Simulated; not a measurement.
# Rb2BaS2: further runs on a relaxed guess, part 2 of 2

The task, for Rb2BaS2: repeat the electronic structure at other levels of theory.

unnamed code; DFT PBE, scalar-relativistic, plane waves, PAW. The steps go on from the part before.

## (6) Level of theory: HSE06

input.yaml reads:

```yaml
crystal:
  lattice:
    - [4.9375118257, 0.0, 0.0]
    - [-2.4687559129, 4.2760106726, 0.0]
    - [0.0, 0.0, 8.6244044963]
  atoms:
    - { symbol: Rb, position: [0.6666666667, 0.3333333333, 0.3604235188] }
    - { symbol: Rb, position: [0.3333333333, 0.6666666667, 0.6395764812] }
    - { symbol: Ba, position: [0.0, 0.0, 0.0] }
    - { symbol: S, position: [0.6666666667, 0.3333333333, 0.8020654664] }
    - { symbol: S, position: [0.3333333333, 0.6666666667, 0.1979345336] }
basis:
  ecutwfc: 420
kpoints:
  mp_grid: { grid: [6, 6, 2] }
  band_path:
    path:
      - [[0.0, 0.0, 0.0], [0.5, 0.0, 0.0], [0.33333333, 0.33333333, 0.0], [0.0, 0.0, 0.0], [0.0, 0.0, 0.5], [0.5, 0.0, 0.5], [0.33333333, 0.33333333, 0.5], [0.0, 0.0, 0.5]]
      - [[0.5, 0.0, 0.5], [0.5, 0.0, 0.0]]
      - [[0.33333333, 0.33333333, 0.5], [0.33333333, 0.33333333, 0.0]]
    npoints: 4
hamiltonian:
  xc: hse06
scf:
  occupations: { method: gaussian, width: 0.02 }
output:
  forces: true
  stress: true
  eigenvalues: true
  populations: true
  dos: { projected: true, de: 0.02 }
  bader: false
  write_density: true
  write_potential: true
  elf: true
  volumetric_format: npy
```

The run is started by

```bash
dft run input.yaml --threads 1 --pin off --max-ram 2560MiB --backend cpu --events-out ev --progress --plain --runs-dir out
```

The log of the run:

```text
Warning: output.stress: scf.convergence.dr2_threshold = 1e-7 eV (the SCF's general default) is looser than the 5e-10 eV advised for a printed stress (1e-10 eV for each atom of the cell: 5). What an SCF threshold leaves in a stress goes as its square root, and in the free energy as the threshold itself, and one threshold admits the most on a small cell: of the crystals measured, under no hybrid functional and no lock of the moments, on runs that ended without the residual-converged pass, on stresses that held no estimate of that error, the worst erred by over 100 MPa in a component at 1e-7 eV an atom and by under 5 at 1e-10. Set scf.convergence.dr2_threshold to 5e-10 eV or tighter. The threshold is an SCF's pass mark: one that does not reach it within its budget of iterations ends unconverged, or closes short of it on a stop that the run arms, and scf.convergence.dr2_threshold's page says what that costs each kind of run
Warning: output.stress: scf.exx.energy_threshold = 1e-6 eV is looser than the 5e-8 eV advised for a stress under a hybrid functional (1e-8 eV for each atom of the cell: 5). Every SCF of the exchange loop can meet its threshold on dr2 while the loop round them stops early: no threshold on dr2 bounds what that leaves in the stress. Set scf.exx.energy_threshold to 5e-8 eV or tighter. The threshold is the loop's pass mark: a loop that does not reach it within its budget of cycles ends unconverged, and scf.exx.energy_threshold's page has the law
Warning: RAYON_NUM_THREADS=1 ignored (pool sized by the plan → 1); use --threads N
[... 2 set-up lines as earlier in the session ...]
Pseudopotential: Rb, paw, valence charge 9, recommended cutoff 420 eV (normal), Rb.paw
Pseudopotential: Ba, paw, valence charge 10, recommended cutoff 420 eV (normal), Ba.paw
Pseudopotential: S, paw, valence charge 6, recommended cutoff 420 eV (normal), S.paw
Functional definition: HSE06
  parameter a = 0.25
  parameter omega = 0.11/bohr
  exchange = pbe_x - a*pbe_x_sr(omega) + a*exact_x_sr(omega)
  correlation = pbe_c
Crystal: 5 atoms, lattice volume = 182.086 Å³
Basis set: ecut = 420 eV, 3563 PW (Γ), exchange–correlation on 72×72×120 points (8 copies of the dense FFT grid, shifted against one another)
Bands: 25, of which v1, the nominal top of the filled ones, is band 20 counted from 1 (19 counted from 0)
[... 2 set-up lines as earlier in the session ...]
k-points: 14 of 72
[... 4 set-up lines as earlier in the session ...]
PAW frozen core: Rb, regenerated for the run's functional, and the local potential with it (the file was generated under x = pbe(κ = 0.804, μ = 0.2195149727645171), c = pbe(β = 0.06672455060314922))
PAW frozen core: Ba, regenerated for the run's functional, and the local potential with it (the file was generated under x = pbe(κ = 0.804, μ = 0.2195149727645171), c = pbe(β = 0.06672455060314922))
PAW frozen core: S, regenerated for the run's functional, and the local potential with it (the file was generated under x = pbe(κ = 0.804, μ = 0.2195149727645171), c = pbe(β = 0.06672455060314922))
PAW one-centre angular grid: Rb, 110 points (default); XC on 64 Gauss nodes
PAW one-centre angular grid: Ba, 194 points (default); XC on 64 Gauss nodes
PAW one-centre angular grid: S, 110 points (default); XC on 64 Gauss nodes
[... 2 set-up lines as earlier in the session ...]
Functional: x = pbe(κ = 0.804, μ = 0.2195149727645171), c = pbe(β = 0.06672455060314922), warm-up for x = pbe(κ = 0.804, μ = 0.2195149727645171) + 0.25 (exact − pbe) at short range (hse, ω = 0.20786987370883472 Å⁻¹), c = pbe(β = 0.06672455060314922); HSE06 as pw.x's `hse` composes it (authors' and Libxc's form: `xc: wpbeh`)
SCF iter   1: F=—  HF=-14295.248878 eV  |F-HF|=—  |Δ(HF+E_count)|=         —  Δρ=1.12e-3  dr2=1.40e-2  ethr=1.77e-3  ⟨swp⟩=16.4  Hψ=1956  notcnv=0
preconditioner: auto → none  [insulator: Δε(μ)=2.303 eV  Ē_g=11.331 eV  σ=0.020 eV  W_gap=1.00  n_scr=34 (ndim 8)  ℏωp=16.0 eV  f_vac=0.060  D(μ)=0.00/eV (n_scr^D=0)]
SCF iter   2: F=—  HF=-14295.252017 eV  |F-HF|=—  |Δ(HF+E_count)|=   3.14e-3  Δρ=9.97e-4  dr2=7.92e-3  ethr=3.51e-5  ⟨swp⟩=7.0  Hψ=1312  notcnv=0  defer=15
iter 3 solved again at ethr=9.67e-7 eV; its pass at ethr=1.98e-5 eV (dr2=3.87e-4 eV) is discarded
SCF iter   3: F=-14295.250858 eV  HF=-14295.250443 eV  |F-HF|=4.15e-4  |Δ(HF+E_count)|=   1.57e-3  Δρ=3.88e-4  dr2=3.73e-4  ethr=9.67e-7  ⟨swp⟩=4.3  Hψ=1742  notcnv=0  defer=1
SCF 1 stopped early in 3 iterations: F = -14295.250858 eV  dr2 = 3.73e-4
Initial density: handed on by an earlier stage of this run
Initial wavefunctions: those handed on with the density
Functional: x = pbe(κ = 0.804, μ = 0.2195149727645171) + 0.25 (exact − pbe) at short range (hse, ω = 0.20786987370883472 Å⁻¹), c = pbe(β = 0.06672455060314922); HSE06 as pw.x's `hse` composes it (authors' and Libxc's form: `xc: wpbeh`)
Exchange kernel: α = 0.2500, screened, ω = 0.2079 Å⁻¹, Wigner–Seitz truncation, v(0) = 1044.6984 eV·Å³, q-mesh 6×6×2, nearest image of the exchange supercell L = 17.25 Å, pair-density grid 20×20×36, without the augmentation charges, whose exchange is taken in its separable form by FFT convolution over the k-point mesh (sized by the pseudopotential files, 30×30×60 at the most), smooth part of the exact exchange by density-matrix convolution
Frozen-core exchange: fock
SCF iter   1: F=—  HF=-14306.454463 eV  |F-HF|=—  |Δ(HF+E_count)|=         —  Δρ=2.45e-3  dr2=2.26e-2  ethr=9.34e-6  ⟨swp⟩=10.1  Hψ=1741  notcnv=0
preconditioner: auto → none  [insulator: Δε(μ)=3.204 eV  Ē_g=12.880 eV  σ=0.020 eV  W_gap=1.00  n_scr=34 (ndim 8)  ℏωp=16.0 eV  f_vac=0.063  D(μ)=0.00/eV (n_scr^D=0)]
SCF iter   2: F=—  HF=-14306.448366 eV  |F-HF|=—  |Δ(HF+E_count)|=   6.10e-3  Δρ=1.27e-3  dr2=3.44e-3  ethr=9.34e-6  ⟨swp⟩=4.9  Hψ=1177  notcnv=0
SCF iter   3: F=—  HF=-14306.455203 eV  |F-HF|=—  |Δ(HF+E_count)|=   6.84e-3  Δρ=6.65e-4  dr2=1.31e-3  ethr=6.95e-6  ⟨swp⟩=4.5  Hψ=965  notcnv=0  defer=1
SCF iter   4: F=—  HF=-14306.454947 eV  |F-HF|=—  |Δ(HF+E_count)|=   2.56e-4  Δρ=1.80e-4  dr2=1.16e-4  ethr=3.19e-6  ⟨swp⟩=3.5  Hψ=787  notcnv=0
SCF iter   5: F=—  HF=-14306.454958 eV  |F-HF|=—  |Δ(HF+E_count)|=   1.09e-5  Δρ=3.76e-5  dr2=2.64e-5  ethr=2.00e-7  ⟨swp⟩=4.0  Hψ=810  notcnv=0
SCF iter   6: F=—  HF=-14306.455161 eV  |F-HF|=—  |Δ(HF+E_count)|=   2.03e-4  Δρ=9.40e-5  dr2=4.01e-5  ethr=9.43e-9  ⟨swp⟩=5.5  Hψ=1232  notcnv=0
SCF iter   7: F=-14306.455148 eV  HF=-14306.455148 eV  |F-HF|=7.39e-7  |Δ(HF+E_count)|=   1.23e-5  Δρ=1.36e-5  dr2=1.23e-6  ethr=9.43e-9  ⟨swp⟩=5.0  Hψ=935  notcnv=0
SCF 2 stopped early in 7 iterations: F = -14306.455148 eV  dr2 = 1.23e-6
  Residual-converged pass: ⟨swp⟩=4.1  Hψ=1031  notcnv=0  max |occ|·‖R‖ = 6.6e-6 eV (tolerance 6.7e-6 eV)  dr2=1.21e-6  dr2_onsite=1.65e-8  max |Δocc| = 0.0e0
hybrid outer 1: dexx = +8.414e-3 eV, tail = 8.40e-6 eV
Exchange kernel: α = 0.2500, screened, ω = 0.2079 Å⁻¹, Wigner–Seitz truncation, v(0) = 1044.6984 eV·Å³, q-mesh 6×6×2, nearest image of the exchange supercell L = 17.25 Å, pair-density grid 20×20×36, without the augmentation charges, whose exchange is taken in its separable form by FFT convolution over the k-point mesh (sized by the pseudopotential files, 30×30×60 at the most), smooth part of the exact exchange by density-matrix convolution
Frozen-core exchange: fock
SCF iter   1: F=—  HF=-14306.455123 eV  |F-HF|=—  |Δ(HF+E_count)|=         —  Δρ=2.12e-5  dr2=1.41e-6  ethr=1.05e-7  ⟨swp⟩=7.9  Hψ=970  notcnv=0
preconditioner: auto → none  [insulator: Δε(μ)=3.192 eV  Ē_g=12.891 eV  σ=0.020 eV  W_gap=1.00  n_scr=34 (ndim 8)  ℏωp=16.0 eV  f_vac=0.071  D(μ)=0.00/eV (n_scr^D=0)]
SCF iter   2: F=—  HF=-14306.455123 eV  |F-HF|=—  |Δ(HF+E_count)|=   4.04e-7  Δρ=7.26e-6  dr2=7.03e-8  ethr=3.25e-9  ⟨swp⟩=3.6  Hψ=782  notcnv=0
SCF iter   3: F=—  HF=-14306.455123 eV  |F-HF|=—  |Δ(HF+E_count)|=   8.15e-8  Δρ=2.41e-6  dr2=2.20e-8  ethr=1.47e-10  ⟨swp⟩=5.4  Hψ=1098  notcnv=0  defer=5
SCF iter   4: F=—  HF=-14306.455123 eV  |F-HF|=—  |Δ(HF+E_count)|=   3.93e-9  Δρ=1.36e-6  dr2=1.16e-8  ethr=5.03e-11  ⟨swp⟩=3.5  Hψ=820  notcnv=0  defer=3
SCF iter   5: F=-14306.455123 eV  HF=-14306.455123 eV  |F-HF|=1.96e-10  |Δ(HF+E_count)|=   2.92e-9  Δρ=4.10e-7  dr2=6.29e-10  ethr=2.44e-11  ⟨swp⟩=3.4  Hψ=761  notcnv=0
SCF 3 converged in 5 iterations: F = -14306.455123 eV  dr2 = 6.29e-10
  Residual-converged pass: ⟨swp⟩=4.0  Hψ=1008  notcnv=0  max |occ|·‖R‖ = 6.8e-7 eV (tolerance 7.0e-7 eV)  dr2=5.00e-10  dr2_onsite=1.51e-11  max |Δocc| = 0.0e0
hybrid outer 2: dexx = +1.150e-7 eV, tail = 3.17e-9 eV, Δε = 8.83e-4 eV (about 2.04e-5 eV left of the loop's levels), ΔF = 8.00e-4 eV/Å (tail 1.58e-4)
NSCF: frozen V_eff on 39 k-points
```

It took 8.3 min on 1 thread of Arm Neoverse V1, shared host.

Time ran out before the run ended; nothing from it is used below.

## (7) Level of theory: LDA

Edit input.yaml of step 6 so:

```diff
@@ -14,3 +14,3 @@
 kpoints:
-  mp_grid: { grid: [6, 6, 2] }
+  mp_grid: { grid: [6, 6, 4] }
   band_path:
@@ -20,7 +20,8 @@
       - [[0.33333333, 0.33333333, 0.5], [0.33333333, 0.33333333, 0.0]]
-    npoints: 4
+    npoints: 14
 hamiltonian:
-  xc: hse06
+  xc: lda
 scf:
   occupations: { method: gaussian, width: 0.02 }
+  n_extra_bands: 12
 output:
@@ -30,4 +31,4 @@
   populations: true
-  dos: { projected: true, de: 0.02 }
-  bader: false
+  dos: { projected: true, de: 0.02, nscf_kmesh: { grid: [9, 9, 6] } }
+  bader: true
   write_density: true
```

The run is started by

```bash
dft run input.yaml --threads 1 --pin off --max-ram 2560MiB --backend cpu --events-out ev --progress --plain --runs-dir out
```

The log of the run:

```text
Warning: RAYON_NUM_THREADS=1 ignored (pool sized by the plan → 1); use --threads N
scf.n_extra_bands = 12 over 20 filled bands (N_el = 40.0): the run solves 32 bands
[... 5 set-up lines as earlier in the session ...]
Functional definition: SPW92
  exchange = slater_x
  correlation = pw_c
Crystal: 5 atoms, lattice volume = 182.086 Å³
Basis set: ecut = 420 eV, 3563 PW (Γ)
Bands: 32, of which v1, the nominal top of the filled ones, is band 20 counted from 1 (19 counted from 0)
[... 2 set-up lines as earlier in the session ...]
k-points: 24 of 144
[... 12 set-up lines as earlier in the session ...]
Functional: x = slater, c = lda
SCF iter   1: F=—  HF=-13867.239484 eV  |F-HF|=—  |Δ(HF+E_count)|=         —  Δρ=4.72e-3  dr2=5.65e-2  ethr=1.77e-3  ⟨swp⟩=9.2  Hψ=4347  notcnv=0  defer=10
preconditioner: auto → Resta (q_TF=auto, 2.119 Å⁻¹)  ε∞=2.7  [insulator: Δε(μ)=1.923 eV  Ē_g=12.323 eV  σ=0.020 eV  W_gap=1.00  n_scr=34 (ndim 8)  ℏωp=16.0 eV  f_vac=0.060  D(μ)=0.00/eV (n_scr^D=0)  ε∞_Penn≈2.7]
SCF iter   2: F=—  HF=-13867.226438 eV  |F-HF|=—  |Δ(HF+E_count)|=   1.30e-2  Δρ=2.24e-3  dr2=6.51e-3  ethr=1.41e-4  ⟨swp⟩=3.2  Hψ=1335  notcnv=0  defer=153
SCF iter   3: F=—  HF=-13867.225355 eV  |F-HF|=—  |Δ(HF+E_count)|=   1.08e-3  Δρ=7.24e-4  dr2=9.62e-4  ethr=1.63e-5  ⟨swp⟩=2.2  Hψ=766  notcnv=0  defer=153
SCF iter   4: F=—  HF=-13867.225317 eV  |F-HF|=—  |Δ(HF+E_count)|=   3.83e-5  Δρ=1.03e-4  dr2=2.99e-5  ethr=2.40e-6  ⟨swp⟩=2.0  Hψ=751  notcnv=0  defer=153
SCF iter   5: F=—  HF=-13867.225262 eV  |F-HF|=—  |Δ(HF+E_count)|=   5.50e-5  Δρ=3.69e-5  dr2=3.52e-6  ethr=7.48e-8  ⟨swp⟩=2.5  Hψ=994  notcnv=0  defer=153
SCF iter   6: F=—  HF=-13867.225264 eV  |F-HF|=—  |Δ(HF+E_count)|=   2.19e-6  Δρ=8.41e-6  dr2=2.86e-7  ethr=8.80e-9  ⟨swp⟩=2.5  Hψ=906  notcnv=0  defer=153
SCF iter   7: F=-13867.225264 eV  HF=-13867.225264 eV  |F-HF|=5.57e-9  |Δ(HF+E_count)|=   2.12e-7  Δρ=1.88e-6  dr2=1.17e-8  ethr=2.50e-10  ⟨swp⟩=16.7  Hψ=6299  notcnv=0
SCF 1 converged in 7 iterations: F = -13867.225264 eV  dr2 = 1.17e-8
NSCF: frozen V_eff on 129 k-points
NSCF: frozen V_eff on 62 k-points
SCF converged after 7 iterations
Free energy (F): -13867.225264 eV
Harris-Foulkes:  -13867.225264 eV  (|F-HF|=5.57e-9)
Internal energy: -13867.225264 eV  (E = F + TS)
E sigma→0 (E₀):  -13867.225264 eV
Fermi energy:    4.893587 eV
--- Per-component energies (eV) ---
  E_band       = -238.451583
  E_kinetic    = 767.742850
  E_local      = -1708.513065  (includes V_loc(G=0)·N_el)
  E_nonlocal   = 473.221302
  E_hartree    = 471.656835
  E_xc         = -618.283431
  E_vxc        = -585.096804  (∫ρ·V_xc dr)
  E_paw        = -11242.238166  (= ΣΔE_a)
  E_vpaw       = -129.118302  (= ΣTr[D̂ρ^β])
  E_aug_tail   = -0.000002  (compensation charges beyond the density's cutoff)
  E_ewald      = -2011.943016
  E_core_change = 1.131429  (= ΣΔE_core)
  E_smearing   = -0.000000  (= −TS)
  E_closure    = 0.000000  (closes the sum)
  Σ components = -13867.225264   (vs F -13867.225264, Δ=0.00e0)
--- Forces (eV/Å), atoms counted from 1 ---
  atom   1  Rb     0.00000000    -0.00000000    -0.08152454
  atom   2  Rb    -0.00000000     0.00000000     0.08152454
  atom   3  Ba     0.00000000    -0.00000000     0.00000000
  atom   4  S      0.00000000    -0.00000000     0.01911554
  atom   5  S     -0.00000000     0.00000000    -0.01911554
  max |Σ_I F_I| component: 2.31e-17 eV/Å
--- Stress (GPa, compression-positive) ---
       -2.555271       0.000000       0.000000
        0.000000      -2.555271      -0.000000
        0.000000      -0.000000      -2.300065
  P = ⅓ Tr σ = -2.4702 GPa (-24.702 kbar)
--- Band table (eV; the first three rows and the last of 24) ---
  k-point 0: bands = ["-22.4254", "-22.2633", "-22.1719", "-7.9034", "-7.4733", "-7.4733", "-6.7527", "-6.4553", "-6.4553", "-6.4023", "-6.2211", "-6.2211", "-5.8220", "-5.2746", "2.6185", "3.2023", "3.2023", "3.6625", "3.7312", "3.7312", "5.9007", "7.7988", "7.7988", "8.4307", "8.9017", "9.3157", "9.6275", "9.8345", "9.8345", "9.9259", "9.9259", "10.4978"]
  k-point 1: bands = ["-22.4248", "-22.2650", "-22.1708", "-7.8981", "-7.4734", "-7.4734", "-6.7303", "-6.4943", "-6.4542", "-6.4542", "-6.2223", "-6.2223", "-5.7000", "-5.3296", "2.6499", "3.1711", "3.1711", "3.4951", "3.7755", "3.7755", "6.2740", "7.8955", "7.8955", "8.0469", "8.7950", "9.3162", "9.4185", "9.4185", "9.6605", "9.6605", "10.2366", "10.6805"]
  k-point 2: bands = ["-22.4241", "-22.2667", "-22.1698", "-7.8926", "-7.4734", "-7.4734", "-6.6816", "-6.5985", "-6.4530", "-6.4530", "-6.2235", "-6.2235", "-5.5183", "-5.4584", "2.6924", "3.1437", "3.1437", "3.3372", "3.8160", "3.8160", "6.8589", "7.4201", "8.0214", "8.0214", "8.7851", "9.2330", "9.2330", "9.2893", "9.2893", "9.6838", "10.2691", "10.9884"]
  k-point 23: bands = ["-22.4121", "-22.2136", "-22.2136", "-7.7832", "-7.7832", "-7.6689", "-6.8013", "-6.8013", "-6.5926", "-6.2936", "-6.2936", "-6.2368", "-5.2833", "-5.2833", "3.0738", "3.2137", "3.2137", "3.5976", "3.5976", "3.7688", "7.1705", "7.9335", "8.2999", "8.2999", "9.1527", "9.1527", "9.9616", "10.1230", "10.1230", "10.6778", "10.8661", "10.8661"]
--- Löwdin populations: 5 sites ---
  site symbol       q [e]
     0     Rb      8.3200
     1     Rb      8.3200
     2     Ba      8.3837
     3      S      7.2382
     4      S      7.2382
  spilling = 0.012502 (of n_electrons = 40.000000)
--- Bader charges: 5 sites ---
  site symbol  charge [e]  shift [e]
     0     Rb      0.7086     0.0000
     1     Rb      0.7086     0.0000
     2     Ba      1.4057     0.0000
     3      S     -1.4114     0.0000
     4      S     -1.4114     0.0000
  estimated error of the sums over rays = 3.0e-4 e
```

It took 64 s on 1 thread of Arm Neoverse V1, shared host; peak memory 0.63 GiB.

By site:

| atom | Löwdin electrons | Bader charge (e) | Bader volume (Å³) |
| --- | --- | --- | --- |
| Rb1 | 8.32 | +0.71 | 30.8 |
| Rb2 | 8.32 | +0.71 | 30.8 |
| Ba3 | 8.38 | +1.41 | 30.9 |
| S4 | 7.24 | -1.41 | 42.3 |
| S5 | 7.24 | -1.41 | 42.3 |

The Löwdin counts miss 0.50 of the 40 electrons, which the atomic orbitals do not span, so they are no charges.

bands.tsv at the labelled points (eV, zero at the valence-band top; the bands nearest the gap):

```tsv
point	band 17	band 18	band 19	band 20	band 21	band 22	band 23	band 24
Γ	-0.68	-0.22	-0.16	-0.16	2.01	3.91	3.91	4.54
M	-0.49	-0.33	-0.27	-0.12	2.76	3.64	4.71	5.04
K	-0.63	-0.31	-0.31	-0.15	3.01	4.11	4.11	4.93
Γ	-0.68	-0.22	-0.16	-0.16	2.01	3.91	3.91	4.54
A	-0.74	-0.55	-0.07	-0.07	2.97	3.53	4.13	4.13
L	-0.46	-0.26	-0.21	-0.17	3.19	3.32	4.71	5.12
H	-0.67	-0.29	-0.29	-0.12	3.28	4.05	4.41	4.41
A	-0.74	-0.55	-0.07	-0.07	2.97	3.53	4.13	4.13
L	-0.46	-0.26	-0.21	-0.17	3.19	3.32	4.71	5.12
M	-0.49	-0.33	-0.27	-0.12	2.76	3.64	4.71	5.04
H	-0.67	-0.29	-0.29	-0.12	3.28	4.05	4.41	4.41
K	-0.63	-0.31	-0.31	-0.15	3.01	4.11	4.11	4.93
```

Highest filled and lowest empty level along the path:

```
distance (1/Å)  highest filled (eV)  lowest empty (eV)
          0.00                -0.16               2.01
          0.21                -0.12               2.47
          0.42                -0.07               2.99
          0.63                -0.13               2.80
          0.80                -0.14               2.77
          0.92                -0.25               2.87
          1.04                -0.17               2.98
          1.16                -0.15               3.01
          1.40                -0.13               3.03
          1.64                -0.05               2.95
          1.89                -0.15               2.19
          2.06                -0.15               2.05
          2.16                -0.12               2.30
          2.27                -0.09               2.69
          2.37                -0.07               2.97
          2.58                -0.10               2.89
          2.79                -0.02               2.97
          3.00                -0.14               3.17
          3.17                -0.18               3.21
          3.29                -0.16               3.29
          3.41                -0.12               3.28
          3.53                -0.12               3.28
          3.77                -0.05               3.19
          4.02                -0.02               2.94
          4.26                -0.08               2.93
          4.40                -0.16               3.17
          4.51                -0.15               2.99
          4.61                -0.13               2.83
          4.72                -0.12               2.76
          4.80                -0.12               3.26
          4.90                -0.13               3.15
          5.00                -0.14               3.05
          5.11                -0.15               3.01
```

States per cell in windows of 1 eV, from dos.tsv and pdos.tsv (zero at the valence-band top):

```
from  to  total  Rb 5s  S 3p
  -8  -7   0.00   0.00  0.00
  -7  -6   0.00   0.00  0.00
  -6  -5   0.00   0.00  0.00
  -5  -4   0.00   0.00  0.00
  -4  -3   0.00   0.00  0.00
  -3  -2   0.00   0.00  0.00
  -2  -1   1.36   0.10  1.03
  -1   0  10.54   0.33  9.44
   0   1   0.10   0.00  0.09
   1   2   0.00   0.00  0.00
   2   3   1.07   0.40  0.11
   3   4   3.11   0.59  0.12
   4   5   4.30   0.76  0.19
   5   6   6.11   0.43  0.17
```

The solved bands begin to run out at 6.5 eV, so nothing above is shown.

Below -8 eV lie 28 or so more states.

Density in a lattice plane of the grid's cell (edges 4.94 and 8.62 Å, at 0.333 of the third edge), which holds Rb and S.

Values in e/Å³, 12 rows by 6 columns:
```
0.06 0.07 0.06 0.23 0.52 0.23
0.08 0.03 0.08 0.73 0.65 0.73
0.08 0.04 0.08 0.62 1.07 0.61
0.06 0.09 0.06 0.15 0.32 0.15
0.03 0.07 0.03 0.04 0.06 0.04
0.02 0.02 0.02 0.08 0.24 0.08
0.03 0.02 0.03 0.76 2.03 0.74
0.06 0.05 0.06 1.04 1.66 1.02
0.08 0.12 0.08 0.20 0.70 0.19
0.08 0.16 0.08 0.03 0.03 0.03
0.06 0.13 0.06 0.02 0.02 0.02
0.07 0.15 0.06 0.04 0.06 0.04
```
Columns run along the first of these edges and rows up along the second, over one cell in 6 and 12 even steps from the bottom left corner. Atoms in the plane (fractional): Rb at (0.67, 0.36), S at (0.67, 0.80).

ELF in the same plane.

Ten even steps from ' ' (0.01) to '@' (0.86):
```
  ..::::    ::**%%%%%%##==..
..        ..**@@@@@@@@@@%%==
--      ..++%%@@@@++**@@@@%%
==      ..**@@@@**  ..%%@@%%
::        ==%%@@@@**##@@@@##
    ....  ..**@@@@@@@@@@%%==
  ..--::..  ::**%%%%%%%%++..
  ..----..    ::--------..  
    ....                    
              ::++****==..  
            ==%%@@@@@@@@##::
    ..    ..**@@@@++**@@@@==
  ..----    **@@##..--@@@@==
  --**++::  --@@@@%%@@@@##..
::**####++..  ==%%@@@@##::  
==######**--    ..----..  ..
--========--..            ..
............                
  ......          ..        
  ::--::..    ..--++==--..  
```
Columns run along the first of these edges and rows up along the second, over one cell in 14 and 20 even steps from the bottom left corner. Atoms in the plane (fractional): Rb at (0.67, 0.36), S at (0.67, 0.80).

Both are smooth fields of the valence electrons: close to the nuclei they are not physical.

The highest ELF values outside the cores: 0.87 in the shell around S, 0.9 Å from S.

## (8) The levels side by side

| level | gap (eV) | pressure (GPa) | CPU time | against the first |
| --- | --- | --- | --- | --- |
| PBE | 2.30 | 0.0 | 65 s | × 1 |
| r2SCAN | 2.68 | -0.3 | 98 s | × 1.5 |
| LDA | 2.01 | -2.5 | 64 s | × 1 |

All at the geometry relaxed with the first.

## (9) What came out

What follows sums up all 2 parts.

| quantity | value |
| --- | --- |
| gap (r2SCAN) | 2.68 eV, indirect on the path |
| Bader charges (r2SCAN) | Rb +0.76, Ba +1.50, S -1.51 e |
| gap over the zone (r2SCAN) | 2.68 eV, indirect |
| valence top, conduction bottom (fractional k) (r2SCAN) | (0.167, 0.177, -0.500), (0.000, 0.000, 0.000) |
| hole masses (r2SCAN) | 1.60 to 4.22 m0 along the directions sampled |
| electron masses (r2SCAN) | 0.35 to 0.35 m0 along the directions sampled |
| gap (LDA) | 2.01 eV, indirect on the path |
| Bader charges (LDA) | Rb +0.71, Ba +1.41, S -1.41 e |

What this shows: The gap runs from 2.01 eV with LDA to 2.68 eV with r2SCAN. At this fixed cell LDA gives -2.5 GPa, so it would relax to a smaller volume.
